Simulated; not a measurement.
# B⁺ in [He] 2s2: an all-electron calculation

Wanted: eigenvalues, radial structure and energy terms of the boron ion B+.

The numbers are computed with a radial shooting solver on a logarithmic mesh, Libxc functionals (Dirac Kohn-Sham, BLYP, spin-unpolarised, spherical densities, finite nucleus), except any that are marked as measured or tabulated.

**Measured values to compare with.**

From NIST: ionisation energy of B⁺ 25.1548 eV.

The results are compared with them further down.

## Step 1: The atom as given

| Property | Result |
| --- | --- |
| element | boron (Z = 5) |
| charge | +1 |
| electrons | 4 |
| configuration | [He] 2s2 |
| nuclear rms radius | 2.406 fm |

Outer shells as boxes (Hund's rule):

B⁺
```
[He] core
2s [↑↓]
```

In the logs a row gives level, spin channel, occupation and eigenvalue; Etot, Ekin, Encl (electron-nucleus), Eh (Hartree) and Exc are energies, all in hartree; err is the last residual, it the number of iterations.

## Step 2: The calculation

Input:

```text
Z 5
configuration [He] 2s2
relativity Dirac
functional b88,lyp
spin unpolarised
j_filling average
nucleus finite rms 2.406 fm
c 137.035999084
```

On the command line:

```
$ python run_ks.py task.json out
```

The same process makes all the runs of this session.

Log:

```text
1s1/2   1   2.0000          -7.13510899
2s1/2   1   2.0000          -0.71306824
Etot -24.344356988127803
Ekin 24.284220219406315
Encl -54.66810361066574
Eh 9.628590873266493
Exc -3.589064470134872
err 4.912163534062943e-10
it 18
```

It took 0.03 s on 1 thread of AMD EPYC 7R43, shared host; peak memory 0.24 GiB.

Residual by iteration: 8.5e-01, 5.6e-01, 2.1e-02, 5.5e-03, 6.0e-04, 1.2e-04, 9.9e-05, 1.7e-05, 3.3e-05, 4.3e-06, 6.6e-06, 2.1e-07, 5.2e-08, 1.3e-08, 8.4e-09, 1.2e-08, 4.9e-10, 4.9e-10.

## Step 3: Orbitals and density

Sizes of the orbitals, from the radial functions (bohr):

| level | occupation | energy (eV) | <r> | outermost maximum (interpolated) | 90 % within | nodes |
| --- | --- | --- | --- | --- | --- | --- |
| 1s1/2 | 2 | -194.16 | 0.3292 | 0.210 | 0.592 | 0 |
| 2s1/2 | 2 | -19.404 | 1.780 | 1.44 | 2.79 | 1 |

The radial density on a logarithmic grid:

| r (bohr) | 4πr²ρ (e/bohr) |
| --- | --- |
| 0.0123 | 0.1237 |
| 0.0168 | 0.2206 |
| 0.0228 | 0.3814 |
| 0.0308 | 0.6456 |
| 0.0418 | 1.062 |
| 0.0566 | 1.681 |
| 0.0774 | 2.551 |
| 0.105 | 3.568 |
| 0.142 | 4.542 |
| 0.193 | 5.101 |
| 0.261 | 4.847 |
| 0.357 | 3.652 |
| 0.483 | 2.096 |
| 0.655 | 1.018 |
| 0.888 | 0.8406 |
| 1.20 | 1.142 |
| 1.64 | 1.156 |
| 2.23 | 0.7011 |
| 3.02 | 0.2340 |
| 4.09 | 0.03707 |
| 5.54 | 0.002171 |

Radial Coulomb (F) and exchange (G) integrals, eV:

| integral | shells | value |
| --- | --- | --- |
| F0 | 2s1/2, 2s1/2 | 13.856 |
| F0 | 2s1/2, 1s1/2 | 19.521 |
| G0 | 2s1/2, 1s1/2 | 1.461 |
| F0 | 1s1/2, 1s1/2 | 78.106 |

X-ray form factor f at sin θ/λ (1/Å): 0.05: 3.86, 0.15: 3.04, 0.25: 2.24, 0.4: 1.68, 0.6: 1.40, 1: 0.91, 1.5: 0.46.

## Step 4: Summary of results

```
                        quantity                   value
                    total energy       -24.34436 hartree
exchange-correlation share of it                 14.74 %
                            −T/E                  0.9975
          highest occupied level       2s1/2, -19.404 eV
    most extended occupied level  2s1/2, <r> = 1.78 bohr
 radius at density 0.001 e/bohr³               3.34 bohr
    maxima of the radial density                       2
         ionisation energy, NIST        25.155 (exp.) eV
```

**Reading.** 2 principal shells are occupied and 2 maxima appear in the radial density. The top level binds by 19.404 eV, 77 % of the NIST ionisation energy of 25.155 eV; the potential of a semilocal functional falls off too fast, so its top eigenvalue is too shallow. 
